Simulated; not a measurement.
**CH₄BNO: single points with varied inputs**

Aim: run CH₄BNO under a spread of inputs, and see what each costs and gives.

Method: the settings change from run to run; program: unnamed code, Gaussian basis.

1 further run of the same task is left out (it didn't finish).

### Step 1. The molecule

An earlier PBE0-D4 in a triple-zeta def2 set relaxation fixed the geometry.

SMILES `OC1BN1`, 8 atoms, charge 0, spin multiplicity 1.

Atoms are counted from 1 here; the program's logs count them from 0.

Bond lengths: O1–C2 1.396 Å, O1–H5 0.961 Å, C2–B3 1.551 Å, C2–N4 1.450 Å, C2–H6 1.091 Å, B3–N4 1.349 Å, B3–H7 1.183 Å, N4–H8 1.005 Å. Angles: C2–O1–H5 109.1°, O1–C2–B3 119.2°, O1–C2–N4 117.8°, O1–C2–H6 113.0°, B3–C2–N4 53.3°, B3–C2–H6 124.1°, N4–C2–H6 115.9°, C2–B3–N4 59.5°, C2–B3–H7 155.8°, N4–B3–H7 144.6°, C2–N4–B3 67.2°, C2–N4–H8 136.8°, B3–N4–H8 155.8°.

Geometry (Å):

```xyz
8
CH4BNO
O    -0.35797    1.06243   -1.09532
C    -0.00678    0.49217    0.12942
B     1.06927   -0.62489    0.16437
N    -0.23756   -0.92907    0.30464
H    -1.24443    1.42846   -1.02884
H    -0.25874    1.12521    0.98168
H     2.16151   -1.07407    0.09481
H    -1.03310   -1.53733    0.39343
```

### Step 2. B97/cc-pVTZ

Set apart from the defaults: high accuracy.

Contents of in.yaml:

```yaml
crystal:
  periodic: [false, false, false]
  atoms:
    - {symbol: O, position_ang: [-0.357973, 1.062429, -1.095317]}
    - {symbol: C, position_ang: [-0.006782, 0.492166, 0.129416]}
    - {symbol: B, position_ang: [1.069274, -0.624889, 0.164368]}
    - {symbol: N, position_ang: [-0.237563, -0.929069, 0.304645]}
    - {symbol: H, position_ang: [-1.244428, 1.428456, -1.028837]}
    - {symbol: H, position_ang: [-0.258743, 1.125210, 0.981681]}
    - {symbol: H, position_ang: [2.161513, -1.074072, 0.094813]}
    - {symbol: H, position_ang: [-1.033100, -1.537331, 0.393432]}
basis:
  gaussian: {orbitals: cc-pVTZ}
hamiltonian: {xc: {name: B97}}
accuracy: high
output: {forces: true}
```

Started as:

```bash
> dft run in.yaml --threads 2 --pin off --events-out ev --progress --plain --max-ram 4352MiB
```

What it wrote, cut to the lines that bear on the results:

```text
Functional definition: B97
  name "B97"
  cite "Becke, J. Chem. Phys. 107, 8554 (1997) doi:10.1063/1.475007"
[...]
      + integral(e_c_pw_opposite_spin*poly(b97_u_opposite, cos0, cos1, cos2))
3083 factors; integrals over basis functions are off by at most 3.1e-9 eV
[...]
mean field -5314.67929549 eV, -195.3108616901 hartree, gradient 4.0e-8 eV, S^2 0.000000; 0 other end points of the search recorded, 0 dependent functions left out
[...]
reference -5314.67929776 eV, -195.3108617735 hartree; 15, 15 occupied and 161, 161 virtual orbitals, 3083 factors
Total energy: -5314.67929776 eV, -195.3108617735 hartree
Atom 0 at    -0.357973     1.062429    -1.095317 Å, force    -0.063233     0.147098    -0.281337 eV/Å
Atom 1 at    -0.006782     0.492166     0.129416 Å, force    -0.003394     0.377858     0.184201 eV/Å
Atom 2 at     1.069274    -0.624889     0.164368 Å, force     0.442461    -0.152222    -0.014123 eV/Å
Atom 3 at    -0.237563    -0.929069     0.304645 Å, force    -0.222290    -0.367835     0.083981 eV/Å
Atom 4 at    -1.244428     1.428456    -1.028837 Å, force    -0.035065     0.017994    -0.003250 eV/Å
Atom 5 at    -0.258743     1.125210     0.981681 Å, force    -0.020632     0.014489     0.020933 eV/Å
Atom 6 at     2.161513    -1.074072     0.094813 Å, force    -0.045066     0.011127     0.003596 eV/Å
Atom 7 at    -1.033100    -1.537331     0.393432 Å, force    -0.052780    -0.048509     0.006000 eV/Å
Dipole moment:    -0.434853    -0.107497     0.245656 e Å
```

It took 21 s on 2 threads of Arm Neoverse V2, shared host; peak memory 0.92 GiB.

Largest force 0.468 eV/Å, dipole 2.45 D.

### Step 3. SPW92/def2-TZVPD

Set apart from the defaults: a point charge of 0.50 e beside it.

Edit in.yaml of step 2 so:

```diff
@@ -12,5 +12,4 @@
 basis:
-  gaussian: {orbitals: cc-pVTZ}
-hamiltonian: {xc: {name: B97}}
-accuracy: high
+  gaussian: {orbitals: def2-TZVPD, point_charges: [{charge: 0.50, position_ang: [5.432, -0.963, -0.337]}]}
+hamiltonian: {xc: {name: SPW92}}
 output: {forces: true}
```

Launched as before.

What it wrote, cut to the lines that bear on the results:

```text
Functional definition: SPW92
  name "SPW92"
  cite "Dirac, Proc. Camb. Phil. Soc. 26, 376 (1930) doi:10.1017/S0305004100016108"
  cite "Slater, Phys. Rev. 81, 385 (1951) doi:10.1103/PhysRev.81.385"
  cite "Perdew & Wang, Phys. Rev. B 45, 13244 (1992) doi:10.1103/PhysRevB.45.13244"
[...]
906 factors; their error is unknown
[...]
mean field -5272.36118252 eV, -193.7556997230 hartree, gradient 2.2e-5 eV, S^2 0.000000; 0 other end points of the search recorded, 0 dependent functions left out
[...]
reference -5272.36123457 eV, -193.7557016358 hartree; 15, 15 occupied and 172, 172 virtual orbitals, 906 factors
Total energy: -5272.36123457 eV, -193.7557016358 hartree
Atom 0 at    -0.357973     1.062429    -1.095317 Å, force     0.706407    -0.454260     0.204053 eV/Å
Atom 1 at    -0.006782     0.492166     0.129416 Å, force    -0.001096    -0.080818    -0.420951 eV/Å
Atom 2 at     1.069274    -0.624889     0.164368 Å, force    -0.456511     0.183902     0.034068 eV/Å
Atom 3 at    -0.237563    -0.929069     0.304645 Å, force     0.688998     0.371046    -0.121590 eV/Å
Atom 4 at    -1.244428     1.428456    -1.028837 Å, force    -0.622276     0.306433    -0.001329 eV/Å
Atom 5 at    -0.258743     1.125210     0.981681 Å, force    -0.059145     0.183351     0.269307 eV/Å
Atom 6 at     2.161513    -1.074072     0.094813 Å, force     0.260864    -0.161912    -0.021958 eV/Å
Atom 7 at    -1.033100    -1.537331     0.393432 Å, force    -0.477117    -0.360031     0.062363 eV/Å
Dipole moment:    -0.583433    -0.086198     0.266413 e Å
```

Run time: 1.6 s. Hardware: 2 threads of Arm Neoverse V2, shared host.

Largest force 0.864 eV/Å, dipole 3.11 D.

### Step 4. B2PLYP/aug-pcseg-2

Options: charge -1, multiplicity 2.

Edit in.yaml of step 3 so:

```diff
@@ -12,4 +12,6 @@
 basis:
-  gaussian: {orbitals: def2-TZVPD, point_charges: [{charge: 0.50, position_ang: [5.432, -0.963, -0.337]}]}
-hamiltonian: {xc: {name: SPW92}}
+  gaussian: {orbitals: aug-pcseg-2}
+total_charge: -1
+magnetization: {spin_polarized: true, initial_magnetization: 1}
+hamiltonian: {xc: {name: B2PLYP}}
 output: {forces: true}
```

The command is unchanged.

What it wrote, cut to the lines that bear on the results:

```text
Functional definition: B2PLYP
  name "B2PLYP"
  cite "Grimme, J. Chem. Phys. 124, 034108 (2006) doi:10.1063/1.2148954"
  cite "Becke, Phys. Rev. A 38, 3098 (1988) doi:10.1103/PhysRevA.38.3098"
  cite "Lee, Yang & Parr, Phys. Rev. B 37, 785 (1988) doi:10.1103/PhysRevB.37.785"
[...]
1693 factors; integrals over basis functions are off by at most 1.2e-3 eV
[...]
a density is far from that of the atoms, so the factors are made again for it
1753 factors; integrals over basis functions are off by at most 1.2e-3 eV
[...]
mean field -5305.70140502 eV, -194.9809303010 hartree, gradient 5.3e-6 eV, S^2 0.750029; 13 other end points of the search recorded, 0 dependent functions left out
4 core orbitals not correlated: weight in the atoms' cores, before any rotation towards them, 1.000 or more for the frozen orbitals, at most 0.000 for the correlated occupied ones
reference -5305.70152172 eV, -194.9809345895 hartree; 12, 11 occupied and 260, 261 virtual orbitals, 1753 factors
second order -23.47145323 eV of doubles, -0.00000000 eV of singles
[...]
Total energy: -5312.03881409 eV, -195.2138257886 hartree
Atom 0 at    -0.357973     1.062429    -1.095317 Å, force    -0.012654     0.179097    -0.358178 eV/Å
Atom 1 at    -0.006782     0.492166     0.129416 Å, force     0.255328     0.204572     0.465910 eV/Å
Atom 2 at     1.069274    -0.624889     0.164368 Å, force     0.118922    -0.076255     0.033713 eV/Å
Atom 3 at    -0.237563    -0.929069     0.304645 Å, force     0.044262    -0.303502    -0.029393 eV/Å
Atom 4 at    -1.244428     1.428456    -1.028837 Å, force    -0.149990     0.023517     0.010294 eV/Å
Atom 5 at    -0.258743     1.125210     0.981681 Å, force    -0.035778    -0.110406    -0.168809 eV/Å
Atom 6 at     2.161513    -1.074072     0.094813 Å, force    -0.126744     0.057365    -0.000180 eV/Å
Atom 7 at    -1.033100    -1.537331     0.393432 Å, force    -0.093345     0.025612     0.046642 eV/Å
Dipole moment:     1.256068     0.578662    -0.568191 e Å
```

It took 2.9 min on 2 threads of Arm Neoverse V2, shared host; peak memory 1.5 GiB.

Largest force 0.569 eV/Å, ⟨S²⟩ 0.750.

### Step 5. PBE0-DH/6-31G*

Options: multiplicity 3, the search for lower states set to full.

Edit in.yaml of step 4 so:

```diff
@@ -12,6 +12,5 @@
 basis:
-  gaussian: {orbitals: aug-pcseg-2}
-total_charge: -1
-magnetization: {spin_polarized: true, initial_magnetization: 1}
-hamiltonian: {xc: {name: B2PLYP}}
-output: {forces: true}
+  gaussian: {orbitals: "6-31G*"}
+magnetization: {spin_polarized: true, initial_magnetization: 2}
+hamiltonian: {xc: {name: PBE0-DH}}
+scf: {lower_state_search: full}
```

The command is unchanged.

What it wrote, cut to the lines that bear on the results:

```text
Functional definition: PBE0-DH
  name "PBE0-DH"
  cite "Brémond & Adamo, J. Chem. Phys. 135, 024106 (2011) doi:10.1063/1.3604569"
  cite "Perdew, Burke & Ernzerhof, Phys. Rev. Lett. 77, 3865 (1996) doi:10.1103/PhysRevLett.77.3865"
[...]
676 factors; integrals over basis functions are off by at most 1.0e-3 eV
[...]
mean field -5299.43685236 eV, -194.7507122368 hartree, gradient 2.7e-6 eV, S^2 2.013006; 7 other end points of the search recorded, 0 dependent functions left out
4 core orbitals not correlated: weight in the atoms' cores, before any rotation towards them, 1.000 or more for the frozen orbitals, at most 0.000 for the correlated occupied ones
reference -5299.43686445 eV, -194.7507126811 hartree; 12, 10 occupied and 52, 54 virtual orbitals, 676 factors
second order -17.81817941 eV of doubles, -0.00000000 eV of singles
Total energy: -5301.66413687 eV, -194.8325634330 hartree
```

It took 10 s on 2 threads of Arm Neoverse V2, shared host.

⟨S²⟩ 2.013.

### Step 6. B3LYP5/pcseg-2

Options: unrestricted orbitals, finite nuclei, a point charge of -1.00 e beside it.

Edit in.yaml of step 5 so:

```diff
@@ -12,5 +12,5 @@
 basis:
-  gaussian: {orbitals: "6-31G*"}
-magnetization: {spin_polarized: true, initial_magnetization: 2}
-hamiltonian: {xc: {name: PBE0-DH}}
-scf: {lower_state_search: full}
+  gaussian: {orbitals: pcseg-2, nuclear_model: gaussian, point_charges: [{charge: -1.00, position_ang: [5.687, 0.393, 0.382]}]}
+magnetization: {spin_polarized: true, initial_magnetization: 0}
+hamiltonian: {xc: {name: B3LYP5}}
+output: {forces: true}
```

Same command.

What it wrote, cut to the lines that bear on the results:

```text
Functional definition: B3LYP5
  name "B3LYP5"
  cite "Stephens, Devlin, Chabalowski & Frisch, J. Phys. Chem. 98, 11623 (1994) doi:10.1021/j100096a001"
  cite "Becke, Phys. Rev. A 38, 3098 (1988) doi:10.1103/PhysRevA.38.3098"
  cite "Lee, Yang & Parr, Phys. Rev. B 37, 785 (1988) doi:10.1103/PhysRevB.37.785"
  cite "Vosko, Wilk & Nusair, Can. J. Phys. 58, 1200 (1980) doi:10.1139/p80-159"
[...]
852 factors; their error is unknown
[...]
mean field -5313.77892902 eV, -195.2777738328 hartree, gradient 3.7e-5 eV, S^2 0.000000; 0 other end points of the search recorded, 0 dependent functions left out
[...]
reference -5313.77918929 eV, -195.2777833975 hartree; 15, 15 occupied and 161, 161 virtual orbitals, 852 factors
Total energy: -5313.77918929 eV, -195.2777833975 hartree
Atom 0 at    -0.357973     1.062429    -1.095317 Å, force    -0.246994     0.266309    -0.445977 eV/Å
Atom 1 at    -0.006782     0.492166     0.129416 Å, force     0.167111     0.013719     0.480757 eV/Å
Atom 2 at     1.069274    -0.624889     0.164368 Å, force     0.662246    -0.145894    -0.015631 eV/Å
Atom 3 at    -0.237563    -0.929069     0.304645 Å, force    -0.420135    -0.267084     0.055474 eV/Å
Atom 4 at    -1.244428     1.428456    -1.028837 Å, force    -0.017572     0.027917    -0.037052 eV/Å
Atom 5 at    -0.258743     1.125210     0.981681 Å, force     0.022125     0.003210    -0.070448 eV/Å
Atom 6 at     2.161513    -1.074072     0.094813 Å, force    -0.141172     0.147631     0.002059 eV/Å
Atom 7 at    -1.033100    -1.537331     0.393432 Å, force    -0.014404    -0.019412     0.012062 eV/Å
Dipole moment:    -0.221061    -0.114717     0.283445 e Å
```

Wall time 3.8 s (2 threads of Arm Neoverse V2, shared host).

Largest force 0.678 eV/Å, dipole 1.81 D, ⟨S²⟩ 0.000.

### Step 7. r2SCANh/def2-TZVPD

Set apart from the defaults: multiplicity 3, restricted open-shell orbitals, atoms shaken by 0.08 Å.

Contents of in.yaml:

```yaml
crystal:
  periodic: [false, false, false]
  atoms:
    - {symbol: O, position_ang: [-0.181016, 0.891624, -1.199761]}
    - {symbol: C, position_ang: [-0.005423, 0.400901, 0.192772]}
    - {symbol: B, position_ang: [1.013506, -0.446556, 0.069465]}
    - {symbol: N, position_ang: [-0.234936, -0.970847, 0.427175]}
    - {symbol: H, position_ang: [-1.302684, 1.326378, -1.067838]}
    - {symbol: H, position_ang: [-0.182082, 1.142020, 0.919453]}
    - {symbol: H, position_ang: [2.183847, -1.171278, -0.003968]}
    - {symbol: H, position_ang: [-0.710088, -1.590878, 0.414402]}
basis:
  gaussian: {orbitals: def2-TZVPD}
magnetization: {spin_polarized: false, initial_magnetization: 2}
hamiltonian: {xc: {name: r2SCANh}}
```

Launched as before.

What it wrote, cut to the lines that bear on the results:

```text
Functional definition: r2SCANh
  name "r2SCANh"
  cite "Bursch, Neugebauer, Ehlert & Grimme, J. Chem. Phys. 156, 134105 (2022) doi:10.1063/5.0086040"
  cite "Furness, Kaplan, Ning, Perdew & Sun, J. Phys. Chem. Lett. 11, 8208 (2020) doi:10.1021/acs.jpclett.0c02405"
  cite "Furness, Kaplan, Ning, Perdew & Sun, J. Phys. Chem. Lett. 11, 9248 (2020) doi:10.1021/acs.jpclett.0c03077"
  parent r2scan
[...]
906 factors; their error is unknown
[...]
mean field -5303.68652430 eV, -194.9068848001 hartree, gradient 3.3e-5 eV, S^2 2.000000; 6 other end points of the search recorded, 0 dependent functions left out
reference -5303.68654644 eV, -194.9068856139 hartree; 16, 14 occupied and 171, 173 virtual orbitals, 906 factors
Total energy: -5303.68654644 eV, -194.9068856139 hartree
```

It took 41 s on 2 threads of Arm Neoverse V2, shared host; peak memory 0.66 GiB.

### Step 8. MP2/cc-pVDZ

Options: multiplicity 3, coordinates scaled by 0.96, correlated electrons set to all, the search for lower states set to light.

Contents of in.yaml:

```yaml
crystal:
  periodic: [false, false, false]
  atoms:
    - {symbol: O, position_ang: [-0.343654, 1.019932, -1.051504]}
    - {symbol: C, position_ang: [-0.006511, 0.472479, 0.124239]}
    - {symbol: B, position_ang: [1.026503, -0.599893, 0.157793]}
    - {symbol: N, position_ang: [-0.228060, -0.891906, 0.292459]}
    - {symbol: H, position_ang: [-1.194651, 1.371318, -0.987683]}
    - {symbol: H, position_ang: [-0.248393, 1.080202, 0.942413]}
    - {symbol: H, position_ang: [2.075053, -1.031109, 0.091020]}
    - {symbol: H, position_ang: [-0.991776, -1.475838, 0.377694]}
basis:
  gaussian: {orbitals: cc-pVDZ}
magnetization: {spin_polarized: true, initial_magnetization: 2}
hamiltonian: {xc: {name: HF}}
correlation: {method: mp2, electrons: all}
scf: {lower_state_search: light}
output: {forces: true}
```

Same command.

What it wrote, cut to the lines that bear on the results:

```text
Functional definition: HF
  name "HF"
  cite "Fock, Z. Phys. 61, 126 (1930) doi:10.1007/BF01340294"
  parent pbe
[...]
699 factors; integrals over basis functions are off by at most 1.0e-3 eV
[...]
mean field -5277.33769803 eV, -193.9385832946 hartree, gradient 2.6e-6 eV, S^2 2.024829; 8 other end points of the search recorded, 0 dependent functions left out
reference -5277.33769803 eV, -193.9385832946 hartree; 16, 14 occupied and 60, 62 virtual orbitals, 699 factors
second order -14.45284195 eV of doubles, -0.00000000 eV of singles
[...]
Total energy: -5291.79053998 eV, -194.4697154397 hartree
Atom 0 at    -0.343654     1.019932    -1.051504 Å, force     0.763165    -0.161653    -2.463141 eV/Å
Atom 1 at    -0.006511     0.472479     0.124239 Å, force     1.489268     1.284228    -1.060906 eV/Å
Atom 2 at     1.026503    -0.599893     0.157793 Å, force    12.874875     2.263815    -0.417331 eV/Å
Atom 3 at    -0.228060    -0.891906     0.292459 Å, force   -11.187769    -3.023592     2.056958 eV/Å
Atom 4 at    -1.194651     1.371318    -0.987683 Å, force    -2.717062     1.216285     0.057822 eV/Å
Atom 5 at    -0.248393     1.080202     0.942413 Å, force    -0.170628     0.806382     2.279274 eV/Å
Atom 6 at     2.075053    -1.031109     0.091020 Å, force     1.328091    -0.588044     0.038264 eV/Å
Atom 7 at    -0.991776    -1.475838     0.377694 Å, force    -2.379939    -1.797421    -0.490939 eV/Å
Dipole moment:    -1.118870    -0.011947     0.249907 e Å
```

Run time: 2.1 s. Hardware: 2 threads of Arm Neoverse V2, shared host.

Largest force 13.079 eV/Å, dipole 5.51 D, ⟨S²⟩ 2.025.

### Step 9. PBE-QIDH/ANO-RCC-VTZP

Contents of in.yaml:

```yaml
crystal:
  periodic: [false, false, false]
  atoms:
    - {symbol: O, position_ang: [-0.357973, 1.062429, -1.095317]}
    - {symbol: C, position_ang: [-0.006782, 0.492166, 0.129416]}
    - {symbol: B, position_ang: [1.069274, -0.624889, 0.164368]}
    - {symbol: N, position_ang: [-0.237563, -0.929069, 0.304645]}
    - {symbol: H, position_ang: [-1.244428, 1.428456, -1.028837]}
    - {symbol: H, position_ang: [-0.258743, 1.125210, 0.981681]}
    - {symbol: H, position_ang: [2.161513, -1.074072, 0.094813]}
    - {symbol: H, position_ang: [-1.033100, -1.537331, 0.393432]}
basis:
  gaussian: {orbitals: ANO-RCC-VTZP}
hamiltonian: {xc: {name: PBE-QIDH}}
```

The command is unchanged.

What it wrote, cut to the lines that bear on the results:

```text
Functional definition: PBE-QIDH
  name "PBE-QIDH"
  cite "Brémond, Sancho-García, Pérez-Jiménez & Adamo, J. Chem. Phys. 141, 031101 (2014) doi:10.1063/1.4890314"
  cite "Perdew, Burke & Ernzerhof, Phys. Rev. Lett. 77, 3865 (1996) doi:10.1103/PhysRevLett.77.3865"
[...]
1033 factors; integrals over basis functions are off by at most 1.3e-3 eV
[...]
mean field -5305.40731131 eV, -194.9701225563 hartree, gradient 1.0e-6 eV, S^2 0.000000; 0 other end points of the search recorded, 0 dependent functions left out
4 core orbitals not correlated: weight in the atoms' cores, before any rotation towards them, 1.000 or more for the frozen orbitals, at most 0.000 for the correlated occupied ones
reference -5305.40732823 eV, -194.9701231781 hartree; 11, 11 occupied and 161, 161 virtual orbitals, 1033 factors
second order -21.83782457 eV of doubles, -0.00000000 eV of singles
Total energy: -5312.68660308 eV, -195.2376315950 hartree
Relativity: scalar
```

It took 7.5 s on 2 threads of Arm Neoverse V2, shared host.

### Step 10. wB97M-V/def2-SVP

This run has atoms shaken by 0.03 Å, a grid of angular degree 47, a point charge of 1.00 e beside it.

Contents of in.yaml:

```yaml
crystal:
  periodic: [false, false, false]
  atoms:
    - {symbol: O, position_ang: [-0.370578, 1.067013, -1.098853]}
    - {symbol: C, position_ang: [0.013691, 0.474287, 0.132381]}
    - {symbol: B, position_ang: [1.076593, -0.625733, 0.150633]}
    - {symbol: N, position_ang: [-0.235896, -0.968953, 0.321005]}
    - {symbol: H, position_ang: [-1.236089, 1.405272, -0.985321]}
    - {symbol: H, position_ang: [-0.234778, 1.101508, 0.949293]}
    - {symbol: H, position_ang: [2.120357, -1.109201, 0.101217]}
    - {symbol: H, position_ang: [-1.057336, -1.490620, 0.406675]}
basis:
  gaussian: {orbitals: def2-SVP, final_grid: {core_spheres: 20, valence_spheres: 16, degree: 47}, point_charges: [{charge: 1.00, position_ang: [6.529, 0.419, 0.660]}]}
hamiltonian: {xc: {name: wB97M-V}}
output: {forces: true}
```

Launched as before.

What it wrote, cut to the lines that bear on the results:

```text
Functional definition: wB97M-V
  name "wB97M-V"
  cite "Mardirossian & Head-Gordon, J. Chem. Phys. 144, 214110 (2016) doi:10.1063/1.4952647"
  cite "Becke, J. Chem. Phys. 107, 8554 (1997) doi:10.1063/1.475007"
  cite "Vydrov & Van Voorhis, J. Chem. Phys. 133, 244103 (2010) doi:10.1063/1.3521275"
  # Of w^i u^j: cxij and so on, Table III.
[...]
  gx(w, u) = 1 - cx + cx01*u + cx10*w
  gss(w, u) = css00 + css04*u^4 + css10*w + css20*w^2 + css43*w^4*u^3
  gos(w, u) = cos00 + cos10*w + (cos20 + cos21*u)*w^2 + (cos60 + cos61*u)*w^6
[...]
      + integral(e_c_pw_mod_opposite_spin*gos(b97_w_opposite, b97_u_opposite)) + vv10(b, c)
767 factors; integrals over basis functions are off by at most 1.1e-3 eV
208 factors; integrals over basis functions are off by at most 1.3e-5 eV
[...]
mean field -5308.37512826 eV, -195.0791878176 hartree, gradient 4.4e-5 eV, S^2 0.000000; 0 other end points of the search recorded, 0 dependent functions left out
[...]
reference -5308.37516453 eV, -195.0791891505 hartree; 15, 15 occupied and 61, 61 virtual orbitals, 767 factors
Total energy: -5308.37516453 eV, -195.0791891505 hartree
Atom 0 at    -0.370578     1.067013    -1.098853 Å, force     1.825566    -1.128015     0.533966 eV/Å
Atom 1 at     0.013691     0.474287     0.132381 Å, force    -0.438903    -0.281782    -1.798558 eV/Å
Atom 2 at     1.076593    -0.625733     0.150633 Å, force    -1.372807    -0.533908     0.206194 eV/Å
Atom 3 at    -0.235896    -0.968953     0.321005 Å, force     2.124171     2.005176    -0.418023 eV/Å
Atom 4 at    -1.236089     1.405272    -0.985321 Å, force    -1.550670     0.627349     0.110546 eV/Å
Atom 5 at    -0.234778     1.101508     0.949293 Å, force    -0.304974     0.792510     1.298157 eV/Å
Atom 6 at     2.120357    -1.109201     0.101217 Å, force     1.139340    -0.368191    -0.085107 eV/Å
Atom 7 at    -1.057336    -1.490620     0.406675 Å, force    -1.377910    -1.112642     0.171179 eV/Å
Dipole moment:    -0.589449    -0.079095     0.261494 e Å
```

Wall time 3 s (2 threads of Arm Neoverse V2, shared host).

Largest force 2.951 eV/Å, dipole 3.12 D.

### Step 11. The runs in one table

```csv
level,charge,multiplicity,geometry,functions,energy (eV),time
B97/cc-pVTZ,0,1,relaxed,176,-5314.679,21 s
SPW92/def2-TZVPD,0,1,"relaxed, point charge",187,-5272.361,1.6 s
B2PLYP/aug-pcseg-2,-1,2,relaxed,276,-5312.039,2.9 min
PBE0-DH/6-31G*,0,3,relaxed,68,-5301.664,10 s
B3LYP5/pcseg-2,0,1,"relaxed, point charge",176,-5313.779,3.8 s
r2SCANh/def2-TZVPD,0,3,shaken,187,-5303.687,41 s
MP2/cc-pVDZ,0,3,scaled,76,-5291.791,2.1 s
PBE-QIDH/ANO-RCC-VTZP,0,1,relaxed,176,-5312.687,7.5 s
wB97M-V/def2-SVP,0,1,"shaken, point charge",76,-5308.375,3 s
```

### Step 12. Results

| quantity | value |
| --- | --- |
| runs | 9 |
| quickest | SPW92/def2-TZVPD, 1.6 s |
| slowest | B2PLYP/aug-pcseg-2, 2.9 min |
| spread of total energies, same state and geometry | 2.0 eV |

In words: B2PLYP/aug-pcseg-2 took 111 times as long as SPW92/def2-TZVPD. The jobs differ in tasks and options as well as level. The totals spread over 2 eV; they can't be compared across methods or bases. At the PBE0-D4/def2-TZVP geometry and in the same state, runs without warnings or point charges leave forces up to 0.47 eV/Å (B97/cc-pVTZ).
